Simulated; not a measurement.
# BF3 + H2O + HF: a complex and its separated parts

The complex below is one end of an elementary step. How strongly is it bound against its free parts?

Computed with an electronic-structure code, Gaussian basis. Level: PBE0-D4/def2-TZVP structures, single points in def2-TZVPP, no counterpoise correction.

Levels: SPW92, PBE-D4, BLYP-D4, r2SCAN-D4, B97M-V, PBE0-D4, B3LYP-D4, r2SCAN0-D4, BHLYP-D4, CAM-B3LYP-D4, wB97X-V, wB97M-V, B2PLYP, PBE-QIDH, RPA on PBE, Hartree-Fock, MP2, CCSD, CCSD(T).

Cores are frozen in the correlated methods. B3LYP uses VWN-RPA correlation. B2PLYP carries no dispersion term here.

114 further runs of the same task are left out: 1 that didn't finish, 113 set aside as unsound or not needed.

### 1 The system as given

The complex: 9 atoms, charge 0, spin multiplicity 1.

Atoms are counted from 1 here; the program's logs count them from 0.

Bond lengths: B1–F2 1.396 Å, B1–F3 1.352 Å, B1–F4 1.340 Å, B1–O6 1.656 Å, H5–O6 0.984 Å, O6–H9 0.965 Å, H7–F8 0.945 Å. Angles: F2–B1–F3 113.3°, F2–B1–F4 113.1°, F2–B1–O6 103.3°, F3–B1–F4 117.2°, F3–B1–O6 102.6°, F4–B1–O6 105.2°, B1–O6–H5 111.6°, B1–O6–H9 109.7°, H5–O6–H9 109.2°.

Coordinates:

```csv
atom,x (Å),y (Å),z (Å)
B1,-0.6623,-0.7929,-0.0895
F2,-0.8962,0.0321,1.0124
F3,-1.6414,-0.7346,-1.0199
F4,-0.2105,-2.0082,0.2494
H5,1.0532,0.5976,-0.2674
O6,0.6075,-0.0547,-0.8543
H7,0.3244,1.0742,1.4358
F8,1.1329,1.4912,1.1806
H9,0.2924,0.3954,-1.6471
```

Its parts: BF3 holds atoms 1, 2, 3, 4; H2O holds atoms 5, 6, 9; HF holds atoms 7, 8. Each part counts its atoms afresh in its own runs.

### 2 Relaxing BF3 alone

File relax-a/in.yaml:

```yaml
crystal:
  periodic: [false, false, false]
  atoms:
    - {symbol: B, position_ang: [-0.662250, -0.792949, -0.089521]}
    - {symbol: F, position_ang: [-0.896165, 0.032051, 1.012434]}
    - {symbol: F, position_ang: [-1.641414, -0.734590, -1.019906]}
    - {symbol: F, position_ang: [-0.210539, -2.008239, 0.249371]}
basis:
  gaussian: {orbitals: def2-TZVP}
hamiltonian: {xc: pbe0, dispersion: d4}
relax: {f_tol: 0.005, max_steps: 200}
```

Command:

```console
> dft run in.yaml --threads 8 --pin off --events-out ev --progress --plain --max-ram 19148MiB
```

The log of the run, cut to the lines that bear on the results:

```text
Functional definition: PBE0
  name "PBE0"
  cite "Adamo & Barone, J. Chem. Phys. 110, 6158 (1999) doi:10.1063/1.478522"
  cite "Perdew, Burke & Ernzerhof, Phys. Rev. Lett. 77, 3865 (1996) doi:10.1103/PhysRevLett.77.3865"
  parent pbe
[...]
637 factors; their error is unknown
[...]
mean field -8826.13331934 eV, -324.3544169178 hartree, gradient 4.8e-5 eV, S^2 0.000000; 0 other end points of the search recorded, 0 dependent functions left out
[...]
reference -8826.13334258 eV, -324.3544177718 hartree; 16, 16 occupied and 108, 108 virtual orbitals, 637 factors
[...]
637 factors; their error is unknown
mean field -8827.09240400 eV, -324.3896626288 hartree, gradient 5.8e-5 eV, S^2 0.000000; 1 other end points of the search recorded, 0 dependent functions left out
[...]
reference -8827.09242725 eV, -324.3896634835 hartree; 16, 16 occupied and 108, 108 virtual orbitals, 637 factors
Total energy: -8827.12539893 eV, -324.3908751700 hartree
Atom 0 at    -0.852591    -0.875929     0.038093 Å, force    -0.000017     0.000054     0.000135 eV/Å
Atom 1 at    -0.836059     0.055034     0.961231 Å, force    -0.000010     0.000044    -0.000012 eV/Å
Atom 2 at    -1.567784    -0.709445    -1.048149 Å, force    -0.000103     0.000071    -0.000148 eV/Å
Atom 3 at    -0.153934    -1.973387     0.201203 Å, force     0.000130    -0.000169     0.000025 eV/Å
Dipole moment:     0.000001     0.000003    -0.000003 e Å
```

It took 3 s on 8 threads of Arm Neoverse V1, shared host.

Relaxation path: (the energy doesn't fall at every step)

```csv
step,energy from step 1 (eV),largest force component (eV/Å)
1,0.0000,4.7391
2,-0.7773,2.0106
3,-0.9386,0.7212
4,-0.9064,0.9657
5,-0.9591,0.0130
6,-0.9591,0.0002
```

Close pairs (by a distance rule), those that changed most:

```csv
bond,before (Å),after (Å),change (Å)
B1–F2,1.396,1.311,-0.085
B1–F3,1.352,1.311,-0.041
B1–F4,1.340,1.311,-0.029
```

### 3 Relaxing H2O alone

File relax-b/in.yaml:

```yaml
crystal:
  periodic: [false, false, false]
  atoms:
    - {symbol: H, position_ang: [1.053168, 0.597619, -0.267434]}
    - {symbol: O, position_ang: [0.607497, -0.054725, -0.854276]}
    - {symbol: H, position_ang: [0.292363, 0.395431, -1.647068]}
basis:
  gaussian: {orbitals: def2-TZVP}
hamiltonian: {xc: pbe0, dispersion: d4}
relax: {f_tol: 0.005, max_steps: 200}
```

Command:

```console
> dft run in.yaml --threads 8 --pin off --events-out ev --progress --plain --max-ram 19148MiB
```

The log of the run, cut to the lines that bear on the results:

```text
[... 5 set-up lines as earlier in the session ...]
[...]
239 factors; their error is unknown
[...]
mean field -2078.30315260 eV, -76.3762321337 hartree, gradient 3.2e-5 eV, S^2 0.000000; 0 other end points of the search recorded, 0 dependent functions left out
[...]
reference -2078.33309066 eV, -76.3773323369 hartree; 5, 5 occupied and 38, 38 virtual orbitals, 239 factors
Total energy: -2078.33734654 eV, -76.3774887377 hartree
Atom 0 at     1.036317     0.596916    -0.299557 Å, force     0.000424     0.000044     0.000798 eV/Å
Atom 1 at     0.609360    -0.066466    -0.845825 Å, force    -0.000402     0.000791    -0.001102 eV/Å
Atom 2 at     0.307351     0.407874    -1.623396 Å, force    -0.000022    -0.000835     0.000304 eV/Å
Dipole moment:     0.046072     0.419496    -0.085282 e Å
```

It took 0.55 s on 8 threads of Arm Neoverse V1, shared host.

Step by step:

```csv
step,energy from step 1 (eV),largest force component (eV/Å)
1,0.0000,1.0107
2,-0.0267,0.2675
3,-0.0297,0.1150
4,-0.0299,0.0011
```

Close pairs (by a distance rule), those that changed most:

```csv
bond,before (Å),after (Å),change (Å)
H1–O2,0.984,0.960,-0.025
O2–H3,0.965,0.960,-0.005
```

### 4 Relaxing HF alone

File relax-c/in.yaml:

```yaml
crystal:
  periodic: [false, false, false]
  atoms:
    - {symbol: H, position_ang: [0.324431, 1.074200, 1.435752]}
    - {symbol: F, position_ang: [1.132909, 1.491201, 1.180650]}
basis:
  gaussian: {orbitals: def2-TZVP}
hamiltonian: {xc: pbe0, dispersion: d4}
relax: {f_tol: 0.005, max_steps: 200}
```

Command:

```console
> dft run in.yaml --threads 8 --pin off --events-out ev --progress --plain --max-ram 19148MiB
```

The log of the run, cut to the lines that bear on the results:

```text
[... 5 set-up lines as earlier in the session ...]
[...]
200 factors; their error is unknown
[...]
mean field -2731.78420316 eV, -100.3912177963 hartree, gradient 6.8e-6 eV, S^2 0.000000; 0 other end points of the search recorded, 0 dependent functions left out
[...]
reference -2731.80170840 eV, -100.3918611022 hartree; 5, 5 occupied and 32, 32 virtual orbitals, 200 factors
Total energy: -2731.80322170 eV, -100.3919167147 hartree
Atom 0 at     0.335009     1.079656     1.432414 Å, force     0.000004     0.000002    -0.000001 eV/Å
Atom 1 at     1.122331     1.485745     1.183988 Å, force    -0.000004    -0.000002     0.000001 eV/Å
Dipole moment:    -0.342999    -0.176914     0.108228 e Å
```

It took 0.6 s on 8 threads of Arm Neoverse V1, shared host.

Along the way:

```csv
step,energy from step 1 (eV),largest force component (eV/Å)
1,0.0000,1.1752
2,-0.0166,0.2728
3,-0.0175,0.0184
4,-0.0175,0.0057
5,-0.0175,0.0000
```

The bond:

```csv
bond,before (Å),after (Å),change (Å)
H1–F2,0.945,0.920,-0.025
```

### 5 SPW92/def2-TZVPP

File parta/in.yaml:

```yaml
crystal:
  periodic: [false, false, false]
  atoms:
    - {symbol: B, position_ang: [-0.852591, -0.875929, 0.038093]}
    - {symbol: F, position_ang: [-0.836059, 0.055034, 0.961231]}
    - {symbol: F, position_ang: [-1.567784, -0.709445, -1.048149]}
    - {symbol: F, position_ang: [-0.153934, -1.973387, 0.201203]}
basis:
  gaussian: {orbitals: def2-TZVPP}
hamiltonian: {xc: lda}
```

File partb/in.yaml:

```yaml
crystal:
  periodic: [false, false, false]
  atoms:
    - {symbol: H, position_ang: [1.036317, 0.596916, -0.299557]}
    - {symbol: O, position_ang: [0.609360, -0.066466, -0.845825]}
    - {symbol: H, position_ang: [0.307351, 0.407874, -1.623396]}
basis:
  gaussian: {orbitals: def2-TZVPP}
hamiltonian: {xc: lda}
```

File partc/in.yaml:

```yaml
crystal:
  periodic: [false, false, false]
  atoms:
    - {symbol: H, position_ang: [0.335009, 1.079656, 1.432414]}
    - {symbol: F, position_ang: [1.122331, 1.485745, 1.183988]}
basis:
  gaussian: {orbitals: def2-TZVPP}
hamiltonian: {xc: lda}
```

Each run has its own folder and the same command.

Command:

```console
> dft run in.yaml --threads 8 --pin off --events-out ev --progress --plain --max-ram 19148MiB
```

parta printed, cut to the lines that bear on the results:

```text
Functional definition: SPW92
  name "SPW92"
  cite "Dirac, Proc. Camb. Phil. Soc. 26, 376 (1930) doi:10.1017/S0305004100016108"
  cite "Slater, Phys. Rev. 81, 385 (1951) doi:10.1103/PhysRev.81.385"
  cite "Perdew & Wang, Phys. Rev. B 45, 13244 (1992) doi:10.1103/PhysRevB.45.13244"
[...]
637 factors; their error is unknown
[...]
mean field -8776.73664687 eV, -322.5391226866 hartree, gradient 5.1e-5 eV, S^2 0.000000; 0 other end points of the search recorded, 0 dependent functions left out
reference -8776.73667821 eV, -322.5391238382 hartree; 16, 16 occupied and 108, 108 virtual orbitals, 637 factors
Total energy: -8776.73667821 eV, -322.5391238382 hartree
```

Output in partb, cut to the lines that bear on the results:

```text
[... 5 set-up lines as earlier in the session ...]
[...]
269 factors; their error is unknown
[...]
mean field -2065.39694700 eV, -75.9019378261 hartree, gradient 5.3e-5 eV, S^2 0.000000; 0 other end points of the search recorded, 0 dependent functions left out
reference -2065.39696584 eV, -75.9019385182 hartree; 5, 5 occupied and 54, 54 virtual orbitals, 269 factors
Total energy: -2065.39696584 eV, -75.9019385182 hartree
```

partc printed, cut to the lines that bear on the results:

```text
[... 5 set-up lines as earlier in the session ...]
[...]
215 factors; their error is unknown
[...]
mean field -2716.76651793 eV, -99.8393280433 hartree, gradient 3.5e-5 eV, S^2 0.000000; 0 other end points of the search recorded, 0 dependent functions left out
reference -2716.76652901 eV, -99.8393284506 hartree; 5, 5 occupied and 40, 40 virtual orbitals, 215 factors
Total energy: -2716.76652901 eV, -99.8393284506 hartree
```

Times: 0.25 s (parta), 0.15 s (partb), 0.1 s (partc) on 8 threads of Arm Neoverse V1, shared host.

### 6 PBE-D4/def2-TZVPP

The same edit goes into each in.yaml of step 5 (parta, partb, partc):

```diff
-hamiltonian: {xc: lda}
+hamiltonian: {xc: pbe, dispersion: d4}
```

One command serves all of them, each in its own folder.

Command:

```console
> dft run in.yaml --threads 8 --pin off --events-out ev --progress --plain --max-ram 19148MiB
```

Output in parta, cut to the lines that bear on the results:

```text
Functional definition: PBE
  name "PBE"
[... 2 set-up lines as earlier in the session ...]
[...]
637 factors; their error is unknown
[...]
mean field -8826.96044300 eV, -324.3848131515 hartree, gradient 1.5e-5 eV, S^2 0.000000; 0 other end points of the search recorded, 0 dependent functions left out
reference -8826.96047750 eV, -324.3848144195 hartree; 16, 16 occupied and 108, 108 virtual orbitals, 637 factors
Total energy: -8827.00098222 eV, -324.3863029406 hartree
```

partb printed, cut to the lines that bear on the results:

```text
[... 4 set-up lines as earlier in the session ...]
[...]
269 factors; their error is unknown
[...]
mean field -2078.40758054 eV, -76.3800697895 hartree, gradient 4.5e-5 eV, S^2 0.000000; 0 other end points of the search recorded, 0 dependent functions left out
reference -2078.40760101 eV, -76.3800705419 hartree; 5, 5 occupied and 54, 54 virtual orbitals, 269 factors
Total energy: -2078.41291814 eV, -76.3802659427 hartree
```

Output in partc, cut to the lines that bear on the results:

```text
[... 4 set-up lines as earlier in the session ...]
[...]
215 factors; their error is unknown
[...]
mean field -2731.84359257 eV, -100.3934003168 hartree, gradient 4.7e-5 eV, S^2 0.000000; 0 other end points of the search recorded, 0 dependent functions left out
reference -2731.84360468 eV, -100.3934007617 hartree; 5, 5 occupied and 40, 40 virtual orbitals, 215 factors
Total energy: -2731.84549856 eV, -100.3934703608 hartree
```

They took 0.4 s (parta), 0.15 s (partb), 0.15 s (partc) on 8 threads of Arm Neoverse V1, shared host.

### 7 BLYP-D4/def2-TZVPP

Each input of step 6 (parta, partb, partc) changes in the same lines:

```diff
-hamiltonian: {xc: pbe, dispersion: d4}
+hamiltonian: {xc: {name: BLYP}, dispersion: d4}
```

One command serves all of them, each in its own folder.

Command:

```console
> dft run in.yaml --threads 8 --pin off --events-out ev --progress --plain --max-ram 19148MiB
```

Log of parta, cut to the lines that bear on the results:

```text
Functional definition: BLYP
  name "BLYP"
  cite "Becke, Phys. Rev. A 38, 3098 (1988) doi:10.1103/PhysRevA.38.3098"
  cite "Lee, Yang & Parr, Phys. Rev. B 37, 785 (1988) doi:10.1103/PhysRevB.37.785"
[...]
637 factors; their error is unknown
[...]
mean field -8835.00650096 eV, -324.6805003279 hartree, gradient 5.3e-5 eV, S^2 0.000000; 0 other end points of the search recorded, 0 dependent functions left out
reference -8835.00675684 eV, -324.6805097311 hartree; 16, 16 occupied and 108, 108 virtual orbitals, 637 factors
Total energy: -8835.10216535 eV, -324.6840159293 hartree
```

partb printed, cut to the lines that bear on the results:

```text
[... 4 set-up lines as earlier in the session ...]
[...]
269 factors; their error is unknown
[...]
mean field -2080.27679281 eV, -76.4487620734 hartree, gradient 8.7e-5 eV, S^2 0.000000; 0 other end points of the search recorded, 0 dependent functions left out
reference -2080.27698236 eV, -76.4487690392 hartree; 5, 5 occupied and 54, 54 virtual orbitals, 269 factors
Total energy: -2080.28982495 eV, -76.4492409958 hartree
```

Output in partc, cut to the lines that bear on the results:

```text
[... 4 set-up lines as earlier in the session ...]
[...]
215 factors; their error is unknown
[...]
mean field -2734.23794159 eV, -100.4813910205 hartree, gradient 3.9e-5 eV, S^2 0.000000; 0 other end points of the search recorded, 0 dependent functions left out
reference -2734.23806520 eV, -100.4813955630 hartree; 5, 5 occupied and 40, 40 virtual orbitals, 215 factors
Total energy: -2734.24264720 eV, -100.4815639485 hartree
```

They took 0.4 s (parta), 0.15 s (partb), 0.15 s (partc) on 8 threads of Arm Neoverse V1, shared host.

### 8 r2SCAN-D4/def2-TZVPP

Each input of step 7 (parta, partb, partc) changes in the same lines:

```diff
-hamiltonian: {xc: {name: BLYP}, dispersion: d4}
+hamiltonian: {xc: r2scan, dispersion: d4}
```

Each run has its own folder and the same command.

Command:

```console
> dft run in.yaml --threads 8 --pin off --events-out ev --progress --plain --max-ram 19148MiB
```

Output in parta, cut to the lines that bear on the results:

```text
Functional definition: r2SCAN
  name "r2SCAN"
  cite "Furness, Kaplan, Ning, Perdew & Sun, J. Phys. Chem. Lett. 11, 8208 (2020) doi:10.1021/acs.jpclett.0c02405"
  cite "Furness, Kaplan, Ning, Perdew & Sun, J. Phys. Chem. Lett. 11, 9248 (2020) doi:10.1021/acs.jpclett.0c03077"
  parent r2scan
[...]
637 factors; their error is unknown
[...]
mean field -8832.07221147 eV, -324.5726671781 hartree, gradient 2.6e-5 eV, S^2 0.000000; 0 other end points of the search recorded, 0 dependent functions left out
reference -8832.07222120 eV, -324.5726675355 hartree; 16, 16 occupied and 108, 108 virtual orbitals, 637 factors
Total energy: -8832.08148705 eV, -324.5730080492 hartree
```

partb printed, cut to the lines that bear on the results:

```text
[... 5 set-up lines as earlier in the session ...]
[...]
269 factors; their error is unknown
[...]
mean field -2079.58115558 eV, -76.4231978770 hartree, gradient 8.5e-5 eV, S^2 0.000000; 0 other end points of the search recorded, 0 dependent functions left out
reference -2079.58116079 eV, -76.4231980682 hartree; 5, 5 occupied and 54, 54 virtual orbitals, 269 factors
Total energy: -2079.58243333 eV, -76.4232448334 hartree
```

partc printed, cut to the lines that bear on the results:

```text
[... 5 set-up lines as earlier in the session ...]
[...]
215 factors; their error is unknown
[...]
mean field -2733.29261893 eV, -100.4466510535 hartree, gradient 6.5e-6 eV, S^2 0.000000; 0 other end points of the search recorded, 0 dependent functions left out
reference -2733.29262211 eV, -100.4466511703 hartree; 5, 5 occupied and 40, 40 virtual orbitals, 215 factors
Total energy: -2733.29307965 eV, -100.4466679845 hartree
```

Times: 0.75 s (parta), 0.4 s (partb), 0.4 s (partc) on 8 threads of Arm Neoverse V1, shared host.

### 9 B97M-V/def2-TZVPP

Each input of step 8 (parta, partb, partc) changes in the same lines:

```diff
-hamiltonian: {xc: r2scan, dispersion: d4}
+hamiltonian: {xc: {name: B97M-V}}
```

One command serves all of them, each in its own folder.

Command:

```console
> dft run in.yaml --threads 8 --pin off --events-out ev --progress --plain --max-ram 19148MiB
```

Log of parta, cut to the lines that bear on the results:

```text
Functional definition: B97M-V
  name "B97M-V"
  cite "Mardirossian & Head-Gordon, J. Chem. Phys. 142, 074111 (2015) doi:10.1063/1.4907719"
  cite "Becke, J. Chem. Phys. 107, 8554 (1997) doi:10.1063/1.475007"
  cite "Vydrov & Van Voorhis, J. Chem. Phys. 133, 244103 (2010) doi:10.1063/1.3521275"
  # Of w^i u^j: cxij and so on, Table III.
[...]
  gx(w, u) = cx00 + cx01*u + cx02*u^2 + (cx10 + cx11*u)*w
[...]
  gos(w, u) = cos00 + cos01*u + cos03*u^3 + cos10*w + cos32*w^3*u^2
[...]
      + integral(e_c_pw_mod_opposite_spin*gos(b97_w_opposite, b97_u_opposite)) + vv10(b, c)
637 factors; their error is unknown
[...]
mean field -8833.17466708 eV, -324.6131816743 hartree, gradient 2.5e-5 eV, S^2 0.000000; 0 other end points of the search recorded, 0 dependent functions left out
reference -8833.17471537 eV, -324.6131834489 hartree; 16, 16 occupied and 108, 108 virtual orbitals, 637 factors
Total energy: -8833.17471537 eV, -324.6131834489 hartree
```

Output in partb, cut to the lines that bear on the results:

```text
[... 5 set-up lines as earlier in the session ...]
  # Of w^i u^j: cxij and so on, Table III.
[...]
  gx(w, u) = cx00 + cx01*u + cx02*u^2 + (cx10 + cx11*u)*w
[...]
  gos(w, u) = cos00 + cos01*u + cos03*u^3 + cos10*w + cos32*w^3*u^2
[...]
      + integral(e_c_pw_mod_opposite_spin*gos(b97_w_opposite, b97_u_opposite)) + vv10(b, c)
269 factors; their error is unknown
[...]
mean field -2079.93552442 eV, -76.4362206914 hartree, gradient 2.9e-5 eV, S^2 0.000000; 0 other end points of the search recorded, 0 dependent functions left out
reference -2079.93555123 eV, -76.4362216768 hartree; 5, 5 occupied and 54, 54 virtual orbitals, 269 factors
Total energy: -2079.93555123 eV, -76.4362216768 hartree
```

Log of partc, cut to the lines that bear on the results:

```text
[... 5 set-up lines as earlier in the session ...]
  # Of w^i u^j: cxij and so on, Table III.
[...]
  gx(w, u) = cx00 + cx01*u + cx02*u^2 + (cx10 + cx11*u)*w
[...]
  gos(w, u) = cos00 + cos01*u + cos03*u^3 + cos10*w + cos32*w^3*u^2
[...]
      + integral(e_c_pw_mod_opposite_spin*gos(b97_w_opposite, b97_u_opposite)) + vv10(b, c)
215 factors; their error is unknown
[...]
mean field -2733.38837267 eV, -100.4501699384 hartree, gradient 2.3e-5 eV, S^2 0.000000; 0 other end points of the search recorded, 0 dependent functions left out
reference -2733.38839038 eV, -100.4501705894 hartree; 5, 5 occupied and 40, 40 virtual orbitals, 215 factors
Total energy: -2733.38839038 eV, -100.4501705894 hartree
```

Wall times: 0.95 s (parta), 0.3 s (partb), 0.25 s (partc) on 8 threads of Arm Neoverse V1, shared host.

### 10 PBE0-D4/def2-TZVPP

The same edit goes into each in.yaml of step 9 (parta, partb, partc):

```diff
-hamiltonian: {xc: {name: B97M-V}}
+hamiltonian: {xc: pbe0, dispersion: d4}
+output: {orbitals: {seedname: orbitals}}
```

Each run has its own folder and the same command.

Command:

```console
> dft run in.yaml --threads 8 --pin off --events-out ev --progress --plain --max-ram 19148MiB
```

Log of parta, cut to the lines that bear on the results:

```text
[... 5 set-up lines as earlier in the session ...]
[...]
637 factors; their error is unknown
[...]
mean field -8827.09240409 eV, -324.3896626322 hartree, gradient 8.8e-5 eV, S^2 0.000000; 0 other end points of the search recorded, 0 dependent functions left out
reference -8827.09242735 eV, -324.3896634869 hartree; 16, 16 occupied and 108, 108 virtual orbitals, 637 factors
Total energy: -8827.12539902 eV, -324.3908751735 hartree
```

Output in partb, cut to the lines that bear on the results:

```text
[... 5 set-up lines as earlier in the session ...]
[...]
269 factors; their error is unknown
[...]
mean field -2078.42782397 eV, -76.3808137221 hartree, gradient 1.2e-5 eV, S^2 0.000000; 0 other end points of the search recorded, 0 dependent functions left out
reference -2078.42783848 eV, -76.3808142551 hartree; 5, 5 occupied and 54, 54 virtual orbitals, 269 factors
Total energy: -2078.43209436 eV, -76.3809706559 hartree
```

partc printed, cut to the lines that bear on the results:

```text
[... 5 set-up lines as earlier in the session ...]
[...]
215 factors; their error is unknown
[...]
mean field -2731.86111774 eV, -100.3940443551 hartree, gradient 4.0e-5 eV, S^2 0.000000; 0 other end points of the search recorded, 0 dependent functions left out
reference -2731.86112646 eV, -100.3940446753 hartree; 5, 5 occupied and 40, 40 virtual orbitals, 215 factors
Total energy: -2731.86263975 eV, -100.3941002879 hartree
```

Wall times: 0.35 s (parta), 0.15 s (partb), 0.1 s (partc) on 8 threads of Arm Neoverse V1, shared host.

(Continued in part 2 of 3.)
